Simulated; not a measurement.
# GaH4+ (singlet): wB97M-V, B2PLYP over a scan of the distance Ga1–H2, cc-pVDZ

Aim: run GaH4+ (singlet) with these functionals over a scan of the distance Ga1–H2, and hold them against the top wave-function level at the same points.

Computed with an electronic-structure code, Gaussian basis. Level: cc-pVDZ, all electrons in the functionals, frozen cores in the correlation of double hybrids and RPA.

To be run: wB97M-V, B2PLYP, at 1.252 Å; 1.397 Å; 1.527 Å; 1.684 Å; 1.895 Å; 2.126 Å; 2.391 Å; 2.868 Å; 3.333 Å; 4.097 Å; 5.215 Å.

35 further runs of the same task are left out: 22 for a known fault of the program, 10 that didn't finish, 3 set aside as unsound or not needed.

## (1) The geometry

The geometry derives from a PBE0/def2-TZVP stationary point (not a proven minimum). One bond is set to the value named and the two fragments are kept rigid. No spin-orbit coupling is included. The filled d shell of Ga may be among the frozen orbitals whatever the setting's name suggests; the logs give the count.

5 atoms, charge 1, spin multiplicity 1.

Atoms are counted from 1 here; the program's logs count them from 0.

Bond lengths: Ga1–H2 1.527 Å, Ga1–H4 1.527 Å, H3–H5 0.765 Å. Angles: H2–Ga1–H4 169.3°.

No dispersion term is added; wB97M-V holds VV10 nonlocal correlation.

The geometry shown and the zero of energy belong to the point 1.527 Å. The yardstick, FCI, and other wave-function levels (R restricted, U unrestricted, valence and pair active spaces) come from earlier runs.

## (2) wB97M-V, 1.252 Å

in.yaml

```yaml
crystal:
  periodic: [false, false, false]
  atoms:
    - {symbol: Ga, position_ang: [0.000000, 0.003747, -0.055545]}
    - {symbol: H, position_ang: [0.000000, 1.250269, -0.172536]}
    - {symbol: H, position_ang: [0.000000, 0.386269, 2.106539]}
    - {symbol: H, position_ang: [0.000000, -1.516926, -0.198266]}
    - {symbol: H, position_ang: [0.000000, -0.378775, 2.106539]}
basis:
  gaussian: {orbitals: cc-pVDZ}
total_charge: 1
hamiltonian: {xc: {name: wB97M-V}}
output: {orbitals: {seedname: orbitals}}
```

Started as:

```console
$ dft run in.yaml --threads 1 --pin off --events-out ev --progress --plain --max-ram 2393MiB
```

Output, shortened:

```text
Functional definition: wB97M-V
  name "wB97M-V"
  cite "Mardirossian & Head-Gordon, J. Chem. Phys. 144, 214110 (2016) doi:10.1063/1.4952647"
  cite "Becke, J. Chem. Phys. 107, 8554 (1997) doi:10.1063/1.475007"
  cite "Vydrov & Van Voorhis, J. Chem. Phys. 133, 244103 (2010) doi:10.1063/1.3521275"
  # Of w^i u^j: cxij and so on, Table III.
[...]
  gx(w, u) = 1 - cx + cx01*u + cx10*w
  gss(w, u) = css00 + css04*u^4 + css10*w + css20*w^2 + css43*w^4*u^3
  gos(w, u) = cos00 + cos10*w + (cos20 + cos21*u)*w^2 + (cos60 + cos61*u)*w^6
[...]
      + integral(e_c_pw_mod_opposite_spin*gos(b97_w_opposite, b97_u_opposite)) + vv10(b, c)
492 factors; integrals over basis functions are off by at most 1.5e-3 eV
161 factors; integrals over basis functions are off by at most 9.6e-6 eV
[...]
mean field -52428.59428397 eV, -1926.7153025584 hartree, gradient 9.4e-6 eV, S^2 0.000000; 0 other end points of the search recorded, 0 dependent functions left out
reference -52428.59432718 eV, -1926.7153041464 hartree; 17, 17 occupied and 30, 30 virtual orbitals, 492 factors
Total energy: -52428.59432718 eV, -1926.7153041464 hartree
```

It took 3.7 s on 1 thread of Arm Neoverse V1, shared host.

## (3) wB97M-V, 1.397 Å

in.yaml

```yaml
crystal:
  periodic: [false, false, false]
  atoms:
    - {symbol: Ga, position_ang: [0.000000, 0.001774, -0.055360]}
    - {symbol: H, position_ang: [0.000000, 1.392661, -0.185900]}
    - {symbol: H, position_ang: [0.000000, 0.384296, 2.106724]}
    - {symbol: H, position_ang: [0.000000, -1.518899, -0.198081]}
    - {symbol: H, position_ang: [0.000000, -0.380748, 2.106724]}
basis:
  gaussian: {orbitals: cc-pVDZ}
total_charge: 1
hamiltonian: {xc: {name: wB97M-V}}
output: {orbitals: {seedname: orbitals}}
```

Same command.

Output, shortened:

```text
Functional definition: wB97M-V
  name "wB97M-V"
  cite "Mardirossian & Head-Gordon, J. Chem. Phys. 144, 214110 (2016) doi:10.1063/1.4952647"
  cite "Becke, J. Chem. Phys. 107, 8554 (1997) doi:10.1063/1.475007"
  cite "Vydrov & Van Voorhis, J. Chem. Phys. 133, 244103 (2010) doi:10.1063/1.3521275"
  # Of w^i u^j: cxij and so on, Table III.
[...]
  gx(w, u) = 1 - cx + cx01*u + cx10*w
[...]
492 factors; integrals over basis functions are off by at most 1.5e-3 eV
161 factors; integrals over basis functions are off by at most 9.7e-6 eV
[...]
mean field -52429.36912654 eV, -1926.7437774977 hartree, gradient 3.0e-5 eV, S^2 0.000000; 0 other end points of the search recorded, 0 dependent functions left out
reference -52429.36916970 eV, -1926.7437790835 hartree; 17, 17 occupied and 30, 30 virtual orbitals, 492 factors
Total energy: -52429.36916970 eV, -1926.7437790835 hartree
```

Run time: 3.7 s. Hardware: 1 thread of Arm Neoverse V1, shared host.

## (4) wB97M-V, 1.527 Å

in.yaml

```yaml
crystal:
  periodic: [false, false, false]
  atoms:
    - {symbol: Ga, position_ang: [0.000000, 0.000000, -0.055194]}
    - {symbol: H, position_ang: [0.000000, 1.520673, -0.197915]}
    - {symbol: H, position_ang: [0.000000, 0.382522, 2.106890]}
    - {symbol: H, position_ang: [0.000000, -1.520673, -0.197915]}
    - {symbol: H, position_ang: [0.000000, -0.382522, 2.106890]}
basis:
  gaussian: {orbitals: cc-pVDZ}
total_charge: 1
hamiltonian: {xc: {name: wB97M-V}}
output: {forces: true, orbitals: {seedname: orbitals}}
```

Launched as before.

Output, shortened:

```text
Functional definition: wB97M-V
  name "wB97M-V"
  cite "Mardirossian & Head-Gordon, J. Chem. Phys. 144, 214110 (2016) doi:10.1063/1.4952647"
  cite "Becke, J. Chem. Phys. 107, 8554 (1997) doi:10.1063/1.475007"
  cite "Vydrov & Van Voorhis, J. Chem. Phys. 133, 244103 (2010) doi:10.1063/1.3521275"
  # Of w^i u^j: cxij and so on, Table III.
[...]
  gx(w, u) = 1 - cx + cx01*u + cx10*w
[...]
Atom 1 at     0.000000     1.520673    -0.197915 Å, force    -0.000000    -0.050434    -0.006245 eV/Å
Atom 2 at     0.000000     0.382522     2.106890 Å, force     0.000000     0.302477     0.043383 eV/Å
Atom 3 at     0.000000    -1.520673    -0.197915 Å, force     0.000000     0.050434    -0.006245 eV/Å
Atom 4 at     0.000000    -0.382522     2.106890 Å, force     0.000000    -0.302477     0.043383 eV/Å
Dipole moment:    -0.000000     0.000000     0.222817 e Å
```

It took 4.4 s on 1 thread of Arm Neoverse V1, shared host.

## (5) wB97M-V, 1.684 Å

in.yaml

```yaml
crystal:
  periodic: [false, false, false]
  atoms:
    - {symbol: Ga, position_ang: [0.000000, -0.002131, -0.054994]}
    - {symbol: H, position_ang: [0.000000, 1.674500, -0.212352]}
    - {symbol: H, position_ang: [0.000000, 0.380391, 2.107090]}
    - {symbol: H, position_ang: [0.000000, -1.522804, -0.197715]}
    - {symbol: H, position_ang: [0.000000, -0.384653, 2.107090]}
basis:
  gaussian: {orbitals: cc-pVDZ}
total_charge: 1
hamiltonian: {xc: {name: wB97M-V}}
output: {forces: true, orbitals: {seedname: orbitals}}
```

The command is unchanged.

Output, shortened:

```text
Functional definition: wB97M-V
  name "wB97M-V"
  cite "Mardirossian & Head-Gordon, J. Chem. Phys. 144, 214110 (2016) doi:10.1063/1.4952647"
  cite "Becke, J. Chem. Phys. 107, 8554 (1997) doi:10.1063/1.475007"
  cite "Vydrov & Van Voorhis, J. Chem. Phys. 133, 244103 (2010) doi:10.1063/1.3521275"
  # Of w^i u^j: cxij and so on, Table III.
[...]
  gx(w, u) = 1 - cx + cx01*u + cx10*w
[...]
Atom 1 at     0.000000     1.674500    -0.212352 Å, force     0.000000    -1.966467     0.170306 eV/Å
Atom 2 at     0.000000     0.380391     2.107090 Å, force    -0.000000     0.309628     0.034789 eV/Å
Atom 3 at     0.000000    -1.522804    -0.197715 Å, force    -0.000000    -0.003608    -0.021755 eV/Å
Atom 4 at     0.000000    -0.384653     2.107090 Å, force    -0.000000    -0.308539     0.051284 eV/Å
Dipole moment:    -0.000000    -0.002574     0.223284 e Å
```

It took 4.5 s on 1 thread of Arm Neoverse V1, shared host.

From 1.527 Å: +16.9 kJ/mol.

## (6) wB97M-V, 1.895 Å

in.yaml

```yaml
crystal:
  periodic: [false, false, false]
  atoms:
    - {symbol: Ga, position_ang: [0.000000, -0.005002, -0.054724]}
    - {symbol: H, position_ang: [0.000000, 1.881706, -0.231799]}
    - {symbol: H, position_ang: [0.000000, 0.377520, 2.107360]}
    - {symbol: H, position_ang: [0.000000, -1.525675, -0.197445]}
    - {symbol: H, position_ang: [0.000000, -0.387524, 2.107360]}
basis:
  gaussian: {orbitals: cc-pVDZ}
total_charge: 1
hamiltonian: {xc: {name: wB97M-V}}
output: {orbitals: {seedname: orbitals}}
```

The command is unchanged.

Output, shortened:

```text
Functional definition: wB97M-V
  name "wB97M-V"
  cite "Mardirossian & Head-Gordon, J. Chem. Phys. 144, 214110 (2016) doi:10.1063/1.4952647"
  cite "Becke, J. Chem. Phys. 107, 8554 (1997) doi:10.1063/1.475007"
  cite "Vydrov & Van Voorhis, J. Chem. Phys. 133, 244103 (2010) doi:10.1063/1.3521275"
  # Of w^i u^j: cxij and so on, Table III.
[...]
  gx(w, u) = 1 - cx + cx01*u + cx10*w
[...]
492 factors; integrals over basis functions are off by at most 1.5e-3 eV
162 factors; integrals over basis functions are off by at most 1.1e-5 eV
[...]
mean field -52428.80142297 eV, -1926.7229147760 hartree, gradient 2.4e-5 eV, S^2 0.000000; 0 other end points of the search recorded, 0 dependent functions left out
reference -52428.80146556 eV, -1926.7229163415 hartree; 17, 17 occupied and 30, 30 virtual orbitals, 492 factors
Total energy: -52428.80146556 eV, -1926.7229163415 hartree
```

Wall time 4.1 s (1 thread of Arm Neoverse V1, shared host).

From 1.527 Å: +70.6 kJ/mol.

## (7) wB97M-V, 2.126 Å

in.yaml

```yaml
crystal:
  periodic: [false, false, false]
  atoms:
    - {symbol: Ga, position_ang: [0.000000, -0.008145, -0.054429]}
    - {symbol: H, position_ang: [0.000000, 2.108553, -0.253089]}
    - {symbol: H, position_ang: [0.000000, 0.374377, 2.107655]}
    - {symbol: H, position_ang: [0.000000, -1.528818, -0.197150]}
    - {symbol: H, position_ang: [0.000000, -0.390667, 2.107655]}
basis:
  gaussian: {orbitals: cc-pVDZ}
total_charge: 1
magnetization: {spin_polarized: true, initial_magnetization: 0}
hamiltonian: {xc: {name: wB97M-V}}
output: {forces: true, orbitals: {seedname: orbitals}}
```

Launched as before.

Output, shortened:

```text
Functional definition: wB97M-V
  name "wB97M-V"
  cite "Mardirossian & Head-Gordon, J. Chem. Phys. 144, 214110 (2016) doi:10.1063/1.4952647"
  cite "Becke, J. Chem. Phys. 107, 8554 (1997) doi:10.1063/1.475007"
  cite "Vydrov & Van Voorhis, J. Chem. Phys. 133, 244103 (2010) doi:10.1063/1.3521275"
  # Of w^i u^j: cxij and so on, Table III.
[...]
  gx(w, u) = 1 - cx + cx01*u + cx10*w
[...]
Atom 1 at     0.000000     2.108553    -0.253089 Å, force    -0.000000    -3.358829     0.300677 eV/Å
Atom 2 at     0.000000     0.374377     2.107655 Å, force    -0.000000     0.327946     0.017841 eV/Å
Atom 3 at     0.000000    -1.528818    -0.197150 Å, force    -0.000000    -0.180711    -0.050392 eV/Å
Atom 4 at     0.000000    -0.390667     2.107655 Å, force     0.000000    -0.329198     0.077223 eV/Å
Dipole moment:     0.000000     0.027574     0.222137 e Å
```

Wall time 8.5 s (1 thread of Arm Neoverse V1, shared host).

From the report: ⟨S²⟩ of the determinant 0.000 (pure singlet: 0.00).

From 1.527 Å: +144.0 kJ/mol.

## (8) wB97M-V, 2.391 Å

in.yaml

```yaml
crystal:
  periodic: [false, false, false]
  atoms:
    - {symbol: Ga, position_ang: [0.000000, -0.011751, -0.054091]}
    - {symbol: H, position_ang: [0.000000, 2.368787, -0.277513]}
    - {symbol: H, position_ang: [0.000000, 0.370771, 2.107993]}
    - {symbol: H, position_ang: [0.000000, -1.532424, -0.196812]}
    - {symbol: H, position_ang: [0.000000, -0.394273, 2.107993]}
basis:
  gaussian: {orbitals: cc-pVDZ}
total_charge: 1
magnetization: {spin_polarized: true, initial_magnetization: 0}
hamiltonian: {xc: {name: wB97M-V}}
output: {orbitals: {seedname: orbitals}}
```

Same command.

Output, shortened:

```text
Functional definition: wB97M-V
  name "wB97M-V"
  cite "Mardirossian & Head-Gordon, J. Chem. Phys. 144, 214110 (2016) doi:10.1063/1.4952647"
  cite "Becke, J. Chem. Phys. 107, 8554 (1997) doi:10.1063/1.475007"
  cite "Vydrov & Van Voorhis, J. Chem. Phys. 133, 244103 (2010) doi:10.1063/1.3521275"
  # Of w^i u^j: cxij and so on, Table III.
[...]
  gx(w, u) = 1 - cx + cx01*u + cx10*w
[...]
492 factors; integrals over basis functions are off by at most 1.5e-3 eV
162 factors; integrals over basis functions are off by at most 1.0e-5 eV
[...]
mean field -52427.17286891 eV, -1926.6630665183 hartree, gradient 9.5e-6 eV, S^2 0.072542; 3 other end points of the search recorded, 0 dependent functions left out
reference -52427.17291185 eV, -1926.6630680963 hartree; 17, 17 occupied and 30, 30 virtual orbitals, 492 factors
Total energy: -52427.17291185 eV, -1926.6630680963 hartree
```

Wall time 21 s (1 thread of Arm Neoverse V1, shared host).

From the report: ⟨S²⟩ of the determinant 0.073 (pure singlet: 0.00).

From 1.527 Å: +227.8 kJ/mol.

## (9) wB97M-V, 2.868 Å

in.yaml

```yaml
crystal:
  periodic: [false, false, false]
  atoms:
    - {symbol: Ga, position_ang: [0.000000, -0.018241, -0.053482]}
    - {symbol: H, position_ang: [0.000000, 2.837210, -0.321477]}
    - {symbol: H, position_ang: [0.000000, 0.364281, 2.108602]}
    - {symbol: H, position_ang: [0.000000, -1.538914, -0.196203]}
    - {symbol: H, position_ang: [0.000000, -0.400763, 2.108602]}
basis:
  gaussian: {orbitals: cc-pVDZ}
total_charge: 1
magnetization: {spin_polarized: true, initial_magnetization: 0}
hamiltonian: {xc: {name: wB97M-V}}
output: {forces: true, orbitals: {seedname: orbitals}}
```

Same command.

Output:

```text
Functional definition: wB97M-V
  name "wB97M-V"
  cite "Mardirossian & Head-Gordon, J. Chem. Phys. 144, 214110 (2016) doi:10.1063/1.4952647"
  cite "Becke, J. Chem. Phys. 107, 8554 (1997) doi:10.1063/1.475007"
  cite "Vydrov & Van Voorhis, J. Chem. Phys. 133, 244103 (2010) doi:10.1063/1.3521275"
  # Of w^i u^j: cxij and so on, Table III.
  parameter omega = 0.3/bohr
  parameter cx = 0.15
  parameter cx01 = 1.007
  parameter cx10 = 0.259
  parameter css00 = 0.443
  parameter css04 = -1.437
  parameter css10 = -4.535
  parameter css20 = -3.390
  parameter css43 = 4.278
  parameter cos00 = 1.000
  parameter cos10 = 1.358
  parameter cos20 = 2.924
  parameter cos21 = -8.812
  parameter cos60 = -1.390
  parameter cos61 = 9.142
  parameter b = 6.0
  parameter c = 0.01
  gx(w, u) = 1 - cx + cx01*u + cx10*w
  gss(w, u) = css00 + css04*u^4 + css10*w + css20*w^2 + css43*w^4*u^3
  gos(w, u) = cos00 + cos10*w + (cos20 + cos21*u)*w^2 + (cos60 + cos61*u)*w^6
  exchange = spin_sum(e_x_unif_sr(omega)*gx(b97_w, b97_u_x)) + cx*exact_x_sr(omega) + exact_x_lr(omega)
  correlation = spin_sum(e_c_pw_mod_same_spin*gss(b97_w, b97_u_same))
      + integral(e_c_pw_mod_opposite_spin*gos(b97_w_opposite, b97_u_opposite)) + vv10(b, c)
492 factors; integrals over basis functions are off by at most 1.5e-3 eV
162 factors; integrals over basis functions are off by at most 1.5e-5 eV
mean field evaluation 1: about -52425.1720 eV, gradient 7.0e0 eV
mean field evaluation 2: about -52425.6308 eV, gradient 3.9e0 eV
mean field evaluation 4: about -52425.8390 eV, gradient 3.4e-1 eV
mean field evaluation 8: about -52425.8582 eV, gradient 1.4e-2 eV
mean field evaluation 16: about -52425.8582 eV, gradient 2.4e-5 eV
mean field evaluation 32: about -52426.3680 eV, gradient 4.5e-2 eV
mean field -52426.36809818 eV, -1926.6334917394 hartree, gradient 8.5e-5 eV, S^2 0.714850; 3 other end points of the search recorded, 0 dependent functions left out
the calculation of the forces begins
reference -52426.36814089 eV, -1926.6334933089 hartree; 17, 17 occupied and 30, 30 virtual orbitals, 492 factors
Total energy: -52426.36814089 eV, -1926.6334933089 hartree
Atom 0 at     0.000000    -0.018241    -0.053482 Å, force     0.000000     1.740436    -0.255967 eV/Å
Atom 1 at     0.000000     2.837210    -0.321477 Å, force    -0.000000    -0.869652     0.076016 eV/Å
Atom 2 at     0.000000     0.364281     2.108602 Å, force    -0.000000     0.284052     0.071048 eV/Å
Atom 3 at     0.000000    -1.538914    -0.196203 Å, force    -0.000000    -0.841504    -0.076682 eV/Å
Atom 4 at     0.000000    -0.400763     2.108602 Å, force     0.000000    -0.313332     0.185585 eV/Å
Dipole moment:     0.000000     0.155321     0.212361 e Å
```

Wall time 21 s (1 thread of Arm Neoverse V1, shared host).

From the report: ⟨S²⟩ of the determinant 0.715 (pure singlet: 0.00). The determinant is far from a pure spin state, so its energy mixes those of several spin states (harmless only where they are near-degenerate, as at dissociation).

From 1.527 Å: +305.4 kJ/mol.

## (10) wB97M-V, 3.333 Å

in.yaml

```yaml
crystal:
  periodic: [false, false, false]
  atoms:
    - {symbol: Ga, position_ang: [0.000000, -0.024568, -0.052888]}
    - {symbol: H, position_ang: [0.000000, 3.293849, -0.364334]}
    - {symbol: H, position_ang: [0.000000, 0.357954, 2.109196]}
    - {symbol: H, position_ang: [0.000000, -1.545241, -0.195609]}
    - {symbol: H, position_ang: [0.000000, -0.407090, 2.109196]}
basis:
  gaussian: {orbitals: cc-pVDZ}
total_charge: 1
magnetization: {spin_polarized: true, initial_magnetization: 0}
hamiltonian: {xc: {name: wB97M-V}}
output: {forces: true, orbitals: {seedname: orbitals}}
```

The command is unchanged.

Output:

```text
Functional definition: wB97M-V
  name "wB97M-V"
  cite "Mardirossian & Head-Gordon, J. Chem. Phys. 144, 214110 (2016) doi:10.1063/1.4952647"
  cite "Becke, J. Chem. Phys. 107, 8554 (1997) doi:10.1063/1.475007"
  cite "Vydrov & Van Voorhis, J. Chem. Phys. 133, 244103 (2010) doi:10.1063/1.3521275"
  # Of w^i u^j: cxij and so on, Table III.
  parameter omega = 0.3/bohr
  parameter cx = 0.15
  parameter cx01 = 1.007
  parameter cx10 = 0.259
  parameter css00 = 0.443
  parameter css04 = -1.437
  parameter css10 = -4.535
  parameter css20 = -3.390
  parameter css43 = 4.278
  parameter cos00 = 1.000
  parameter cos10 = 1.358
  parameter cos20 = 2.924
  parameter cos21 = -8.812
  parameter cos60 = -1.390
  parameter cos61 = 9.142
  parameter b = 6.0
  parameter c = 0.01
  gx(w, u) = 1 - cx + cx01*u + cx10*w
  gss(w, u) = css00 + css04*u^4 + css10*w + css20*w^2 + css43*w^4*u^3
  gos(w, u) = cos00 + cos10*w + (cos20 + cos21*u)*w^2 + (cos60 + cos61*u)*w^6
  exchange = spin_sum(e_x_unif_sr(omega)*gx(b97_w, b97_u_x)) + cx*exact_x_sr(omega) + exact_x_lr(omega)
  correlation = spin_sum(e_c_pw_mod_same_spin*gss(b97_w, b97_u_same))
      + integral(e_c_pw_mod_opposite_spin*gos(b97_w_opposite, b97_u_opposite)) + vv10(b, c)
492 factors; integrals over basis functions are off by at most 1.5e-3 eV
162 factors; integrals over basis functions are off by at most 3.3e-5 eV
mean field evaluation 1: about -52422.9704 eV, gradient 9.6e0 eV
mean field evaluation 2: about -52422.2166 eV, gradient 1.4e1 eV
mean field evaluation 4: about -52424.9206 eV, gradient 5.9e-1 eV
mean field evaluation 8: about -52424.9459 eV, gradient 3.3e-2 eV
mean field evaluation 16: about -52425.2333 eV, gradient 1.8e0 eV
mean field evaluation 32: about -52426.1165 eV, gradient 1.5e-1 eV
mean field -52426.11717331 eV, -1926.6242704207 hartree, gradient 6.1e-5 eV, S^2 0.900180; 3 other end points of the search recorded, 0 dependent functions left out
the calculation of the forces begins
reference -52426.11721693 eV, -1926.6242720235 hartree; 17, 17 occupied and 30, 30 virtual orbitals, 492 factors
Total energy: -52426.11721693 eV, -1926.6242720235 hartree
Atom 0 at     0.000000    -0.024568    -0.052888 Å, force    -0.000000     1.315672    -0.220018 eV/Å
Atom 1 at     0.000000     3.293849    -0.364334 Å, force    -0.000000    -0.310956     0.027620 eV/Å
Atom 2 at     0.000000     0.357954     2.109196 Å, force    -0.000000     0.284195     0.083986 eV/Å
Atom 3 at     0.000000    -1.545241    -0.195609 Å, force     0.000000    -0.982830    -0.094441 eV/Å
Atom 4 at     0.000000    -0.407090     2.109196 Å, force     0.000000    -0.306080     0.202854 eV/Å
Dipole moment:     0.000000     0.090610     0.220921 e Å
```

Wall time 22 s (1 thread of Arm Neoverse V1, shared host).

From the report: ⟨S²⟩ of the determinant 0.900 (pure singlet: 0.00). The determinant is far from a pure spin state, so its energy mixes those of several spin states (harmless only where they are near-degenerate, as at dissociation).

From 1.527 Å: +329.6 kJ/mol.

## (11) wB97M-V, 4.097 Å

in.yaml

```yaml
crystal:
  periodic: [false, false, false]
  atoms:
    - {symbol: Ga, position_ang: [0.000000, -0.034963, -0.051912]}
    - {symbol: H, position_ang: [0.000000, 4.044111, -0.434749]}
    - {symbol: H, position_ang: [0.000000, 0.347559, 2.110172]}
    - {symbol: H, position_ang: [0.000000, -1.555636, -0.194633]}
    - {symbol: H, position_ang: [0.000000, -0.417485, 2.110172]}
basis:
  gaussian: {orbitals: cc-pVDZ}
total_charge: 1
magnetization: {spin_polarized: true, initial_magnetization: 0}
hamiltonian: {xc: {name: wB97M-V}}
output: {orbitals: {seedname: orbitals}}
```

The command is unchanged.

Output, shortened:

```text
Functional definition: wB97M-V
  name "wB97M-V"
  cite "Mardirossian & Head-Gordon, J. Chem. Phys. 144, 214110 (2016) doi:10.1063/1.4952647"
  cite "Becke, J. Chem. Phys. 107, 8554 (1997) doi:10.1063/1.475007"
  cite "Vydrov & Van Voorhis, J. Chem. Phys. 133, 244103 (2010) doi:10.1063/1.3521275"
  # Of w^i u^j: cxij and so on, Table III.
[...]
  gx(w, u) = 1 - cx + cx01*u + cx10*w
[...]
492 factors; integrals over basis functions are off by at most 1.5e-3 eV
162 factors; integrals over basis functions are off by at most 7.6e-5 eV
[...]
mean field -52425.99668460 eV, -1926.6198425423 hartree, gradient 9.0e-6 eV, S^2 0.987616; 3 other end points of the search recorded, 0 dependent functions left out
reference -52425.99673001 eV, -1926.6198442109 hartree; 17, 17 occupied and 30, 30 virtual orbitals, 492 factors
Total energy: -52425.99673001 eV, -1926.6198442109 hartree
```

Run time: 21 s. Hardware: 1 thread of Arm Neoverse V1, shared host.

From the report: ⟨S²⟩ of the determinant 0.988 (pure singlet: 0.00). The determinant is far from a pure spin state, so its energy mixes those of several spin states (harmless only where they are near-degenerate, as at dissociation).

From 1.527 Å: +341.2 kJ/mol.

(Continued in part 2 of 2.)
